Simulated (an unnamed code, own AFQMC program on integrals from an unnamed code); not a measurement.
# WSiH2 (septet): AFQMC on the coupled-cluster ladder at distance W1–Si2 = 3.080 Å, def2-SVP

Aim: compute WSiH2 (septet) with auxiliary-field quantum Monte Carlo on the same integrals as coupled cluster, and set the energies side by side.

Method: def2-SVP, frozen cores; program: unnamed code, Gaussian basis, and an in-house AFQMC program on its integrals; all values are calculated.

The runs, in order: PBE (unrestricted); CCSD(T) on UHF; r2SCAN (unrestricted); PBE0 (unrestricted); B3LYP (unrestricted); CCSDT(Q) on UHF; wB97M-V (unrestricted); B2PLYP (unrestricted); Phaseless AFQMC, CISD trial on UHF; Phaseless AFQMC, single-determinant trial on UHF; Free-projection AFQMC, CISD trial on UHF.

1 further run of the same task is left out (it didn't finish).

**1. The geometry**

The geometry derives from a PBE0/def2-TZVP stationary point (not a proven minimum). One bond is set to the value named and the two fragments are kept rigid. No spin-orbit coupling is included. Elements past krypton take def2 core potentials.

4 atoms, charge 0, spin multiplicity 7.

Atoms are counted from 1 here; the program's logs count them from 0.

Bond lengths: W1–Si2 3.080 Å, Si2–H3 1.489 Å, Si2–H4 1.489 Å. Angles: W1–Si2–H3 124.8°, W1–Si2–H4 124.8°, H3–Si2–H4 110.4°.

**2. PBE (unrestricted)**

Input file in.yaml:

```yaml
crystal:
  periodic: [false, false, false]
  atoms:
    - {symbol: W, position_ang: [0.000000, 0.000000, 0.441362]}
    - {symbol: Si, position_ang: [0.000000, 0.000000, -2.638638]}
    - {symbol: H, position_ang: [0.000000, -1.223003, -3.488589]}
    - {symbol: H, position_ang: [0.000000, 1.223003, -3.488589]}
basis:
  gaussian: {orbitals: def2-SVP}
magnetization: {spin_polarized: true, initial_magnetization: 6}
hamiltonian: {xc: {name: PBE}}
output: {orbitals: {seedname: orbitals}}
```

On the command line:

```bash
dft run in.yaml --threads 1 --pin off --events-out ev --progress --plain --max-ram 8192MiB --backend cpu
```

Standard output:

```text
Functional definition: PBE
  name "PBE"
  cite "Perdew, Burke & Ernzerhof, Phys. Rev. Lett. 77, 3865 (1996) doi:10.1103/PhysRevLett.77.3865"
  parent pbe
  parameter kappa = 0.804
  parameter beta = 0.06672455060314922
  exchange = pbe_x(kappa = kappa, mu = beta*pi^2/3)
  correlation = pbe_c(beta = beta)
619 factors; their error is unknown
mean field evaluation 1: about -9722.7370 eV, gradient 1.3e1 eV
mean field evaluation 2: about -9719.9438 eV, gradient 2.0e1 eV
mean field evaluation 4: about -9724.1930 eV, gradient 2.2e0 eV
mean field evaluation 8: about -9723.0204 eV, gradient 9.2e0 eV
mean field evaluation 16: about -9724.1844 eV, gradient 2.4e-5 eV
mean field evaluation 32: about -9724.1869 eV, gradient 2.3e-5 eV
mean field evaluation 64: about -9722.5672 eV, gradient 3.5e-2 eV
mean field evaluation 96: about -9723.9963 eV, gradient 1.1e0 eV
mean field evaluation 128: about -9723.5869 eV, gradient 1.6e0 eV
mean field -9724.18687741 eV, -357.3572764541 hartree, gradient 1.5e-6 eV, S^2 12.043448; 14 other end points of the search recorded, 0 dependent functions left out
reference -9724.18691723 eV, -357.3572779174 hartree; 18, 12 occupied and 42, 48 virtual orbitals, 619 factors
Total energy: -9724.18691723 eV, -357.3572779174 hartree
```

It took 15 s on 1 thread of AMD EPYC 7R13 (Zen 3), shared host; peak memory 1.6 GiB.

From the report: ⟨S²⟩ of the determinant 12.043 (pure septet: 12.00).

**3. CCSD(T) on UHF**

in.yaml, as its differences from that of step 2:

```diff
@@ -10,3 +10,2 @@
 magnetization: {spin_polarized: true, initial_magnetization: 6}
-hamiltonian: {xc: {name: PBE}}
-output: {orbitals: {seedname: orbitals}}
+correlation: {method: ccsd_t, electrons: outside_noble_gas, hamiltonian_folder: ham}
```

On the command line:

```bash
dft run in.yaml --threads 1 --pin off --events-out ev --progress --plain --max-ram 24576MiB --backend cuda --devices 0, --max-vram 18GiB
```

Standard output, shortened:

```text
Functional definition: HF
  name "HF"
  cite "Fock, Z. Phys. 61, 126 (1930) doi:10.1007/BF01340294"
  parent pbe
[...]
589 factors; integrals over basis functions are off by at most 7.7e-4 eV
[...]
mean field -9694.99779236 eV, -356.2845973637 hartree, gradient 1.5e-6 eV, S^2 12.034551; 45 other end points of the search recorded, 0 dependent functions left out
determinant -9694.99779236 eV, -356.2845973637 hartree, with singles and doubles -9699.98799792 eV, -356.4679840355 hartree
determinant -9694.97035915 eV, -356.2835892117 hartree, with singles and doubles -9699.86004661 eV, -356.4632819115 hartree
determinant -9694.94315061 eV, -356.2825893164 hartree, with singles and doubles -9699.93696399 eV, -356.4661085731 hartree
determinant -9694.76528032 eV, -356.2760527038 hartree, with singles and doubles -9699.79294926 eV, -356.4608161297 hartree
[...]
determinant -9694.99779236 eV, -356.2845973637 hartree, with singles and doubles -9699.99392100 eV, -356.4682017049 hartree
determinant -9694.97035915 eV, -356.2835892117 hartree, with singles and doubles -9699.90169402 eV, -356.4648124255 hartree
determinant -9694.94315061 eV, -356.2825893164 hartree, with singles and doubles -9699.96527300 eV, -356.4671489102 hartree
determinant -9694.76528032 eV, -356.2760527038 hartree, with singles and doubles -9699.79759948 eV, -356.4609870220 hartree
9 core orbitals not correlated: weight in the atoms' cores, before any rotation towards them, 0.999 or more for the frozen orbitals, at most 0.000 for the correlated occupied ones
reference -9694.99779236 eV, -356.2845973637 hartree; 9, 3 occupied and 42, 48 virtual orbitals, 589 factors
second order -4.05843903 eV of doubles, -0.00000000 eV of singles
cycle   1  -4.99612992 eV  change   -1.3e-6 eV  update   4.7e-6
perturbative correction -0.17380414 eV, -0.0063871844 hartree
Total energy: -9700.16772642 eV, -356.4745889362 hartree
```

Wall time 36 s (1 × NVIDIA H100 80GB HBM3 with 1 thread of AMD EPYC 7R13 (Zen 3), shared host); peak host memory 1.6 GiB.

From the report: ⟨S²⟩ of the determinant 12.035 (pure septet: 12.00); correlation -5.1699 eV; T1 0.032; largest double amplitude 0.06.

This run also writes the integrals to the folder ham.

**4. r2SCAN (unrestricted)**

in.yaml, as its differences from that of step 3:

```diff
@@ -10,2 +10,2 @@
 magnetization: {spin_polarized: true, initial_magnetization: 6}
-correlation: {method: ccsd_t, electrons: outside_noble_gas, hamiltonian_folder: ham}
+hamiltonian: {xc: {name: r2SCAN}}
```

On the command line:

```bash
dft run in.yaml --threads 1 --pin off --events-out ev --progress --plain --max-ram 8192MiB --backend cpu
```

Standard output, shortened:

```text
Functional definition: r2SCAN
  name "r2SCAN"
  cite "Furness, Kaplan, Ning, Perdew & Sun, J. Phys. Chem. Lett. 11, 8208 (2020) doi:10.1021/acs.jpclett.0c02405"
  cite "Furness, Kaplan, Ning, Perdew & Sun, J. Phys. Chem. Lett. 11, 9248 (2020) doi:10.1021/acs.jpclett.0c03077"
  parent r2scan
[...]
619 factors; their error is unknown
[...]
mean field -9727.91922387 eV, -357.4944376567 hartree, gradient 4.2e-6 eV, S^2 12.079260; 11 other end points of the search recorded, 0 dependent functions left out
reference -9727.91924227 eV, -357.4944383328 hartree; 18, 12 occupied and 42, 48 virtual orbitals, 619 factors
Total energy: -9727.91924227 eV, -357.4944383328 hartree
```

Run time: 29 s. Hardware: 1 thread of AMD EPYC 7R13 (Zen 3), shared host; peak memory 1.6 GiB.

From the report: ⟨S²⟩ of the determinant 12.079 (pure septet: 12.00).

**5. PBE0 (unrestricted)**

in.yaml, as its differences from that of step 4:

```diff
@@ -10,2 +10,3 @@
 magnetization: {spin_polarized: true, initial_magnetization: 6}
-hamiltonian: {xc: {name: r2SCAN}}
+hamiltonian: {xc: {name: PBE0}}
+output: {orbitals: {seedname: orbitals}}
```

Same command.

Standard output, shortened:

```text
Functional definition: PBE0
  name "PBE0"
  cite "Adamo & Barone, J. Chem. Phys. 110, 6158 (1999) doi:10.1063/1.478522"
  cite "Perdew, Burke & Ernzerhof, Phys. Rev. Lett. 77, 3865 (1996) doi:10.1103/PhysRevLett.77.3865"
  parent pbe
[...]
589 factors; integrals over basis functions are off by at most 7.7e-4 eV
[...]
mean field -9723.85144248 eV, -357.3449494479 hartree, gradient 5.5e-6 eV, S^2 12.046023; 8 other end points of the search recorded, 0 dependent functions left out
reference -9723.85147265 eV, -357.3449505565 hartree; 18, 12 occupied and 42, 48 virtual orbitals, 589 factors
Total energy: -9723.85147265 eV, -357.3449505565 hartree
```

It took 7 s on 1 thread of AMD EPYC 7R13 (Zen 3), shared host; peak memory 1.6 GiB.

From the report: ⟨S²⟩ of the determinant 12.046 (pure septet: 12.00).

**6. B3LYP (unrestricted)**

in.yaml, as its differences from that of step 5:

```diff
@@ -10,3 +10,2 @@
 magnetization: {spin_polarized: true, initial_magnetization: 6}
-hamiltonian: {xc: {name: PBE0}}
-output: {orbitals: {seedname: orbitals}}
+hamiltonian: {xc: {name: B3LYP}}
```

The command is unchanged.

Standard output, shortened:

```text
Functional definition: B3LYP
  name "B3LYP"
  cite "Stephens, Devlin, Chabalowski & Frisch, J. Phys. Chem. 98, 11623 (1994) doi:10.1021/j100096a001"
  cite "Becke, Phys. Rev. A 38, 3098 (1988) doi:10.1103/PhysRevA.38.3098"
  cite "Lee, Yang & Parr, Phys. Rev. B 37, 785 (1988) doi:10.1103/PhysRevB.37.785"
  cite "Vosko, Wilk & Nusair, Can. J. Phys. 58, 1200 (1980) doi:10.1139/p80-159"
[...]
589 factors; integrals over basis functions are off by at most 7.7e-4 eV
[...]
mean field -9728.44613837 eV, -357.5138014073 hartree, gradient 3.0e-6 eV, S^2 12.017116; 8 other end points of the search recorded, 0 dependent functions left out
reference -9728.44635544 eV, -357.5138093845 hartree; 18, 12 occupied and 42, 48 virtual orbitals, 589 factors
Total energy: -9728.44635544 eV, -357.5138093845 hartree
```

Wall time 11 s (1 thread of AMD EPYC 7R13 (Zen 3), shared host); peak memory 1.6 GiB.

From the report: ⟨S²⟩ of the determinant 12.017 (pure septet: 12.00).

**7. CCSDT(Q) on UHF**

in.yaml, as its differences from that of step 6:

```diff
@@ -10,2 +10,2 @@
 magnetization: {spin_polarized: true, initial_magnetization: 6}
-hamiltonian: {xc: {name: B3LYP}}
+correlation: {method: ccsdt_q, electrons: outside_noble_gas}
```

On the command line:

```bash
dft run in.yaml --threads 1 --pin off --events-out ev --progress --plain --max-ram 24576MiB --backend cuda --devices 0, --max-vram 18GiB
```

Standard output, shortened:

```text
Functional definition: HF
  name "HF"
  cite "Fock, Z. Phys. 61, 126 (1930) doi:10.1007/BF01340294"
  parent pbe
[...]
1032 factors; integrals over basis functions are off by at most 1.7e-7 eV
[...]
mean field -9694.99783791 eV, -356.2845990375 hartree, gradient 1.5e-6 eV, S^2 12.034549; 45 other end points of the search recorded, 0 dependent functions left out
determinant -9694.99783791 eV, -356.2845990375 hartree, with singles and doubles -9699.98801704 eV, -356.4679847382 hartree
determinant -9694.97039833 eV, -356.2835906517 hartree, with singles and doubles -9699.86006003 eV, -356.4632824047 hartree
determinant -9694.94319299 eV, -356.2825908737 hartree, with singles and doubles -9699.93697864 eV, -356.4661091115 hartree
determinant -9694.76531382 eV, -356.2760539351 hartree, with singles and doubles -9699.79295782 eV, -356.4608164439 hartree
[...]
determinant -9694.97039833 eV, -356.2835906517 hartree, with singles and doubles -9699.90171141 eV, -356.4648130646 hartree
determinant -9694.94319299 eV, -356.2825908737 hartree, with singles and doubles -9699.96528923 eV, -356.4671495067 hartree
determinant -9694.76531382 eV, -356.2760539351 hartree, with singles and doubles -9699.79760788 eV, -356.4609873307 hartree
9 core orbitals not correlated: weight in the atoms' cores, before any rotation towards them, 0.999 or more for the frozen orbitals, at most 0.000 for the correlated occupied ones
reference -9694.99783791 eV, -356.2845990375 hartree; 9, 3 occupied and 42, 48 virtual orbitals, 1032 factors
second order -4.05843434 eV of doubles, -0.00000000 eV of singles
cycle   1  -4.67152314 eV  change   -6.1e-1 eV  update   9.2e-2
[...]
cycle  29  -5.22145471 eV  change   -1.9e-7 eV  update   1.2e-6
perturbative correction -0.01404480 eV, -0.0005161370 hartree
Total energy: -9700.23333742 eV, -356.4770000959 hartree
```

Wall time 34 s (1 × NVIDIA H100 80GB HBM3 with 1 thread of AMD EPYC 7R13 (Zen 3), shared host); peak host memory 1.6 GiB.

From the report: ⟨S²⟩ of the determinant 12.035 (pure septet: 12.00); correlation -5.2355 eV; T1 0.035; largest double amplitude 0.09.

[end of part 1 of 2]
